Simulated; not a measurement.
# InSb: a listed cell, distorted in several ways

A set of self-consistent runs on InSb under further strains and shifts, swapped elements, distortions that keep the symmetry, to map its energy surface near the listed cell.

Computed with an electronic-structure code (DFT PBE, scalar-relativistic, plane waves, PAW, unless a step's input says otherwise).

**1. The structure to begin with**

It takes space group Cmc2_1 (No. 36, orthorhombic). Conventional cell: a = 4.625 Å, b = 8.005 Å, c = 7.616 Å, α = 90.00°, β = 90.00°, γ = 90.00°. In (site symmetry m) has 4 Sb at 2.84 to 2.85 Å as nearest neighbours. Around Sb (site symmetry m) lie 4 In at 2.84 to 2.85 Å.

As a file:

```
In Sb
1.0
     2.31255   -4.00262    0.00000
     2.31255    4.00262    0.00000
     0.00000    0.00000    7.61630
In Sb
2 2
Direct
  0.33188 0.66812 0.48815
  0.66812 0.33188 0.98815
  0.33450 0.66550 0.86185
  0.66550 0.33450 0.36185
```

The structure comes from the Materials Project (structure only).

**2. A distortion that keeps the symmetry**

The change: strain xx, yy, zz, yz, xz, xy = +4.5, +5.6, +2.0, +0.0, +0.0, +0.0 %; atoms moved by 0.25 Å root mean square, at most 0.34 Å.

Contents of input.yaml:

```yaml
crystal:
  lattice:
    - [2.4162652293, -4.226049305, 0.0]
    - [2.4162652293, 4.226049305, 0.0]
    - [0.0, 0.0, 7.7712133993]
  atoms:
    - { symbol: In, position: [0.2892971394, 0.7107028606, 0.4865613091] }
    - { symbol: In, position: [0.7107028606, 0.2892971394, 0.9865613091] }
    - { symbol: Sb, position: [0.3460123126, 0.6539876874, 0.8634386909] }
    - { symbol: Sb, position: [0.6539876874, 0.3460123126, 0.3634386909] }
basis:
  ecutwfc: 420
kpoints:
  mp_grid: { grid: [10, 10, 6] }
hamiltonian:
  xc: pbe
scf:
  occupations: { method: gaussian, width: 0.1 }
output:
  forces: true
  stress: true
  eigenvalues: true
```

**3. Substitution of an element, cell strained: In → Ga, first probe**

Contents of input.yaml:

```yaml
crystal:
  lattice:
    - [2.3106664933, -3.9993672385, 0.0]
    - [2.3106664933, 3.9993672385, 0.0]
    - [0.0, 0.0, 7.6101029497]
  atoms:
    - { symbol: Ga, position: [0.33188154, 0.66811846, 0.48814893] }
    - { symbol: Ga, position: [0.66811846, 0.33188154, 0.98814893] }
    - { symbol: Sb, position: [0.33449833, 0.66550167, 0.86185107] }
    - { symbol: Sb, position: [0.66550167, 0.33449833, 0.36185107] }
basis:
  ecutwfc: 420
kpoints:
  mp_grid: { grid: [4, 4, 4] }
hamiltonian:
  xc: pbe
scf:
  occupations: { method: gaussian, width: 0.1 }
output:
  forces: true
  stress: true
  eigenvalues: true
```

**4. One element swapped, cell strained: In → Ga**

input.yaml: that of step 3 with these lines changed.

```diff
@@ -13,3 +13,3 @@
 kpoints:
-  mp_grid: { grid: [4, 4, 4] }
+  mp_grid: { grid: [10, 10, 6] }
 hamiltonian:
@@ -17,3 +17,3 @@
 scf:
-  occupations: { method: gaussian, width: 0.1 }
+  occupations: { method: gaussian, width: 0.01 }
 output:
@@ -22 +22,2 @@
   eigenvalues: true
+  populations: true
```

**5. A distortion of lower symmetry**

Contents of input.yaml:

```yaml
crystal:
  lattice:
    - [2.3236708284, -4.013990344, -0.034387581]
    - [2.3236708284, 4.013990344, -0.034387581]
    - [-0.1132543498, 0.0, 7.873957258]
  atoms:
    - { symbol: In, position: [0.3264097229, 0.6420405743, 0.5025313829] }
    - { symbol: In, position: [0.6420405743, 0.3264097229, 1.0025313829] }
    - { symbol: Sb, position: [0.3428277411, 0.6887219617, 0.8474686171] }
    - { symbol: Sb, position: [0.6887219617, 0.3428277411, 0.3474686171] }
basis:
  ecutwfc: 420
kpoints:
  mp_grid: { grid: [10, 10, 6] }
hamiltonian:
  xc: pbe
scf:
  occupations: { method: gaussian, width: 0.1 }
output:
  forces: true
  stress: true
  eigenvalues: true
```

Before running it: what results should come out? Wanted: for each run, case; energy; pressure; largest force.

As calculated:

```
step                                         case  energy (meV/atom)  pressure (GPa)  largest force (eV/Å)  gap on the mesh (eV)
   2         a distortion that keeps the symmetry               +0.0            -1.8                  0.85                  0.00
   4  one element swapped, cell strained: In → Ga                n/a            -4.8                  0.05                  0.02
   5               a distortion of lower symmetry               +7.5             0.4                  1.47                  0.09
```

Energies are counted from step 2, with the smearing taken to zero. Other atoms or functionals have another zero of energy (n/a). A gap of 0.00 means none on the mesh at this level.

Among the distorted cells of the listed formula and level the largest force, 1.47 eV/Å, comes in step 5, shared by 4 atoms. Among the distorted cells of the listed formula and level the gap runs from none (metal) to 0.09 eV. Spin-orbit coupling is left out, which matters for the bands of Sb.

Cost: 4 timed runs behind this (PBE single point; inputs of 4 atoms) needed 5.2 to 49 s of wall time each, on one thread (processor not recorded). The program was a development build.
